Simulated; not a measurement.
# SrCd: response to strain

SrCd is deformed so: zz strain of -1 %. What stress and forces result, by LAPW, PAW and all-electron datasets made for the crystal?

Method: DFT LDA, scalar-relativistic.

### Step 1. Starting point

It takes space group Pm-3m (No. 221, cubic). The conventional cell has a = 4.003 Å, b = 4.003 Å, c = 4.003 Å, α = 90.00°, β = 90.00°, γ = 90.00°. Sr (site symmetry m-3m) is surrounded by 8 Cd at 3.47 Å. Cd (site symmetry m-3m) is surrounded by 8 Sr at 3.47 Å.

As a file:

```
Sr Cd
1.0
     4.00300    0.00000    0.00000
     0.00000    4.00300    0.00000
     0.00000    0.00000    4.00300
Sr Cd
1 1
Cartesian
  2.0015 2.0015 2.0015
  0.0000 0.0000 0.0000
```

Atoms are numbered in the order of the input: Sr1, Cd2.

### Step 2. The deformed structure

Space group Pm-3m before, P4/mmm after.

### Step 3. Full-potential LAPW

Contents of input.yaml:

```yaml
crystal:
  lattice:
    - [4.003, 0.0, 0.0]
    - [0.0, 4.003, 0.0]
    - [0.0, 0.0, 3.96297]
  atoms:
    - { symbol: Sr, position: [0.5, 0.5, 0.5] }
    - { symbol: Cd, position: [0.0, 0.0, 0.0] }
kpoints:
  mp_grid: { grid: [10, 10, 10] }
  band_path:
    path:
      - [0.0, 0.0, 0.0]
      - [0.0, 0.5, 0.0]
      - [0.5, 0.5, 0.0]
      - [0.0, 0.0, 0.0]
      - [0.0, 0.0, 0.5]
      - [0.0, 0.5, 0.5]
      - [0.5, 0.5, 0.5]
      - [0.0, 0.0, 0.5]
      - [0.0, 0.5, 0.0]
    npoints: 5
scf:
  occupations: { method: fermi_dirac, width: 0.08 }
hamiltonian:
  xc: lda
  pseudopotentials: { kind: all_electron, lapw: { basis_error: 0.0005 } }
output:
  forces: true
  stress: true
  eigenvalues: true
```

Started as:

```bash
$ dft run input.yaml --threads 1 --pin off --max-ram 3072MiB --backend cpu --events-out ev --progress --plain --runs-dir out
```

Standard output (excerpt; [...] marks lines left out):

```text
LAPW: plane waves up to 6.250 Å⁻¹, error target 5.0e-4 eV per atom; small_component_spin mean_spin; Sr in spheres of 1.638 Å, 26 of its electrons in bands, Dirac shells []; Cd in spheres of 1.817 Å, 20 of its electrons in bands, Dirac shells []
[...]
Pseudopotentials: kind: all_electron
Pseudopotential: Sr, LAPW, valence charge 26, Koelling and Harmon's equation, gaussian nucleus
Pseudopotential: Cd, LAPW, valence charge 20, Koelling and Harmon's equation, gaussian nucleus
Functional definition: SPW92
[...]
Crystal: 2 atoms, lattice volume = 63.503 Å³
Basis set: ecut = 148.8480336306045 eV, 251 PW (Γ), exchange–correlation at level 2
Bands: 28, of which v1, the nominal top of the filled ones, is band 23 counted from 1 (22 counted from 0)
Symmetry: 16 space group operations
Space group: P4/mmm (ITA 123), of the structure as read, at distance tolerance 4.0e-5 Å
k-points: 126 of 1000
[...]
SCF iter   1: F=—  HF=-238519.165869 eV  |F-HF|=—  |Δ(HF+E_count)|=         —  Δρ=5.22e-3  dr2=1.50e-2  ethr=3.27e-5  ⟨swp⟩=3.5  Hψ=23286  notcnv=0
[...]
SCF iter  10: F=-238519.030135 eV  HF=-238519.030135 eV  |F-HF|=2.62e-10  |Δ(HF+E_count)|=   5.70e-8  Δρ=2.30e-6  dr2=4.20e-9  ethr=8.24e-11  ⟨swp⟩=2.4  Hψ=11082  notcnv=0
[...]
NSCF: frozen V_eff on 41 k-points
SCF converged after 10 iterations
Free energy (F): -238519.030135 eV
[...]
E sigma→0 (E₀):  -238519.017022 eV
Entropy (-TS):   -0.026225 eV (-13.113 meV/atom)
Fermi energy:    10.182343 eV
[...]
--- Forces (eV/Å), atoms counted from 1 ---
  atom   1  Sr     0.00000000     0.00000000     0.00000000
  atom   2  Cd    -0.00000000     0.00000000     0.00000000
[...]
--- Stress (GPa, compression-positive) ---
       -1.914250       0.000000       0.000000
        0.000000      -1.914250       0.000000
        0.000000       0.000000      -1.627576
  P = ⅓ Tr σ = -1.8187 GPa (-18.187 kbar)
--- Band table (eV; the first three rows and the last of 126) ---
[...]
```

Run time: 31 s. Hardware: 1 thread of Arm Neoverse V2, shared host; peak memory 0.51 GiB.

In short: pressure -1.82 GPa; no gap.

### Step 4. PAW on the default files

Contents of input.yaml:

```yaml
crystal:
  lattice:
    - [4.003, 0.0, 0.0]
    - [0.0, 4.003, 0.0]
    - [0.0, 0.0, 3.96297]
  atoms:
    - { symbol: Sr, position: [0.5, 0.5, 0.5] }
    - { symbol: Cd, position: [0.0, 0.0, 0.0] }
kpoints:
  mp_grid: { grid: [10, 10, 10] }
scf:
  occupations: { method: fermi_dirac, width: 0.08 }
hamiltonian:
  xc: lda
  pseudopotentials: { kind: paw }
output:
  forces: true
  stress: true
  eigenvalues: true
  efg: { contact_densities: true }
  write_density: true
  write_potential: true
  elf: true
  volumetric_format: npy
```

Started as:

```bash
$ dft run input.yaml --threads 1 --pin off --max-ram 3072MiB --backend cpu --events-out ev --progress --plain --runs-dir out
```

Standard output (excerpt; [...] marks lines left out):

```text
Sr, Cd: output.efg is read without spin–orbit coupling, which moves field gradients at and beside such atoms by some per cent and up to a factor of two; PAW files take it under magnetization.noncollinear and magnetization.spin_orbit
[...]
Pseudopotentials: kind: paw
Pseudopotential: Sr, paw, valence charge 10, recommended cutoff 420 eV (normal)
Pseudopotential: Cd, paw, valence charge 20, recommended cutoff 420 eV (normal)
Functional definition: SPW92
[...]
Crystal: 2 atoms, lattice volume = 63.503 Å³
Basis set: ecut = 420 eV, 1237 PW (Γ)
Bands: 19, of which v1, the nominal top of the filled ones, is band 15 counted from 1 (14 counted from 0)
Symmetry: 16 space group operations
Space group: P4/mmm (ITA 123), of the structure as read, at distance tolerance 4.0e-5 Å
k-points: 126 of 1000
[...]
  atom   1  Sr     0.00000000    -0.00000000     0.00000000
  atom   2  Cd    -0.00000000    -0.00000000     0.00000000
[...]
--- Stress (GPa, compression-positive) ---
       -1.909977       0.000000       0.000000
        0.000000      -1.909977       0.000000
        0.000000       0.000000      -1.623228
  P = ⅓ Tr σ = -1.8144 GPa (-18.144 kbar)
--- PAW observables at the nuclei: V_zz in 10²¹ V/m², potentials from the cell's mean, atoms counted from 1 ---
  atom   1  Sr V_zz =    +0.178387   η = 0.0000   by run symmetry: allowed
            electrostatic potential = -5509.270490 V   contact ρ = 399279.653673 e/Å³
  atom   2  Cd V_zz =    -0.056258   η = 0.0000   by run symmetry: allowed
            electrostatic potential = -7705.173077 V   contact ρ = 1031802.966891 e/Å³
--- Band table (eV; the first three rows and the last of 126) ---
  k-point 0: bands = ["-93.4108", "-54.5314", "-54.5314", "-54.5300", "-26.6102", "-8.5737", "-8.5737", "-8.5669", "0.4051", "0.4077", "0.5581", "0.5643", "0.5643", "3.1450", "10.3582", "10.3635", "12.9610", "12.9610", "13.1320"]
[...]
```

It took 11 s on 1 thread of Arm Neoverse V2, shared host; peak memory 0.43 GiB.

Read from it: pressure -1.81 GPa; no gap; Vzz Sr1 0.18 (η = 0.00), Cd2 -0.06 (η = 0.00) (10²¹ V/m²).

Density in a lattice plane of the grid's cell (edges 4.00 and 3.96 Å, at 0.000 of the third edge), which holds Cd.

Ten even steps from '0' (0.04 e/Å³) to '9' (26.61 e/Å³):
```
875310000000000000001357
543100000000000000000134
211000000000000000000011
000000000000000000000000
000000000000000000000000
000000000000000000000000
000000000000000000000000
000000000000000000000000
000000000000000000000000
000000000000000000000000
000000000000000000000000
000000000000000000000000
000000000000000000000000
000000000000000000000000
000000000000000000000000
000000000000000000000000
211000000000000000000011
543100000000000000000134
875310000000000000001357
986310000000000000001368
```
Columns run along the first of these edges and rows up along the second, over one cell in 24 and 20 even steps from the bottom left corner. Atoms in the plane (fractional): Cd at (0.00, 0.00).

ELF in the same plane.

Ten even steps from '0' (0.08) to '9' (0.92):
```
987543212233333221234578
765432112233333221123456
544322122233333222122344
333221222333233322212233
221112223322222332221112
111122232221112223222111
222222322111011122322222
222233221100000112233222
333332211000000011223333
333332211000000011223333
333332211000000011223333
222233221100000112233222
222222322111011122322222
111122232221112223222111
221112223322222332221112
333221222333233322212233
544322122233333222122344
765432112233333221123456
987543212233333221234578
997643212223332221234679
```
Columns run along the first of these edges and rows up along the second, over one cell in 24 and 20 even steps from the bottom left corner. Atoms in the plane (fractional): Cd at (0.00, 0.00).

Both are smooth fields of the valence electrons: close to the nuclei they are not physical.

### Step 5. All-electron PAW on datasets made for the crystal

input.yaml: that of step 4 with these lines changed.

```diff
@@ -14,3 +14,3 @@
   xc: lda
-  pseudopotentials: { kind: paw }
+  pseudopotentials: { kind: all_electron, datasets: crystal }
 output:
@@ -20,5 +20 @@
   efg: { contact_densities: true }
-  write_density: true
-  write_potential: true
-  elf: true
-  volumetric_format: npy
```

Started as:

```bash
$ dft run input.yaml --threads 1 --pin off --max-ram 3072MiB --backend cpu --events-out ev --progress --plain --runs-dir out
```

Standard output (excerpt; [...] marks lines left out):

```text
[...]
band count auto-derived: 18 (N_el = 22.0; filled up to band 11; 15 by the electrons, moments and atoms)
Sr, Cd: output.efg is read without spin–orbit coupling, which moves field gradients at and beside such atoms by some per cent and up to a factor of two; PAW files take it under magnetization.noncollinear and magnetization.spin_orbit
[...]
Pseudopotentials: kind: all_electron
Pseudopotential: Sr, paw, valence charge 10, recommended cutoff 240 eV (normal), Koelling and Harmon's equation, gaussian nucleus
Pseudopotential: Cd, paw, valence charge 12, recommended cutoff 240 eV (normal), Koelling and Harmon's equation, gaussian nucleus
Functional definition: SPW92
[...]
Crystal: 2 atoms, lattice volume = 63.503 Å³
Basis set: ecut = 240 eV, 515 PW (Γ)
Bands: 18, of which v1, the nominal top of the filled ones, is band 11 counted from 1 (10 counted from 0)
[...]
--- Forces (eV/Å), atoms counted from 1 ---
  atom   1  Sr    -0.00000000    -0.00000000     0.00000000
  atom   2  Cd    -0.00000000     0.00000000     0.00000000
[...]
--- Stress (GPa, compression-positive) ---
       -1.915130       0.000000       0.000000
        0.000000      -1.915130       0.000000
        0.000000       0.000000      -1.628517
  P = ⅓ Tr σ = -1.8196 GPa (-18.196 kbar)
--- PAW observables at the nuclei: V_zz in 10²¹ V/m², potentials from the cell's mean, atoms counted from 1 ---
  atom   1  Sr V_zz =    +0.177523   η = 0.0000   by run symmetry: allowed
            electrostatic potential = -5505.162005 V   contact ρ = 399341.902563 e/Å³
  atom   2  Cd V_zz =    -0.056265   η = 0.0000   by run symmetry: allowed
            electrostatic potential = -7701.118296 V   contact ρ = 1031759.398207 e/Å³
--- Band table (eV; the first three rows and the last of 126) ---
  k-point 0: bands = ["-25.4426", "-7.4078", "-7.4078", "-7.4009", "1.5744", "1.5770", "1.7282", "1.7344", "1.7344", "4.3093", "11.5237", "11.5289", "14.1240", "14.1240", "14.2949", "15.3847"]
[...]
```

Run time: 14 s. Hardware: 1 thread of Arm Neoverse V2, shared host; peak memory 0.56 GiB.

This run gives: pressure -1.82 GPa; no gap; Vzz Sr1 0.18 (η = 0.00), Cd2 -0.06 (η = 0.00) (10²¹ V/m²).

### Step 6. Side by side

Stress (GPa, compression positive):

```
          method     xx     yy     zz    yz    xz    xy
            LAPW  -1.91  -1.91  -1.63  0.00  0.00  0.00
             PAW  -1.91  -1.91  -1.62  0.00  0.00  0.00
crystal datasets  -1.92  -1.92  -1.63  0.00  0.00  0.00
```

| method | pressure (GPa) | Vzz Sr1 (10²¹ V/m²) | Vzz Cd2 (10²¹ V/m²) | SCF cycles, all passes |
| --- | --- | --- | --- | --- |
| LAPW | -1.82 | – | – | 10 |
| PAW | -1.81 | 0.18 | -0.06 | 6 |
| crystal datasets | -1.82 | 0.18 | -0.06 | 8 |

### Step 7. Summary of results

| quantity | value |
| --- | --- |
| pressure | LAPW -1.82, PAW -1.81, crystal datasets -1.82 GPa |
| largest shear or deviatoric stress (LAPW) | 0.19 GPa |

What this shows: The largest part of the stress beyond the pressure is 0.19 GPa in size, in the zz component; the atoms are carried along and not relaxed. No run of the undeformed cell stands beside it, so the pressure holds what the given cell had before the change. PAW: stress within 0.01 GPa of LAPW. Crystal datasets: stress within 0.01 GPa of LAPW.
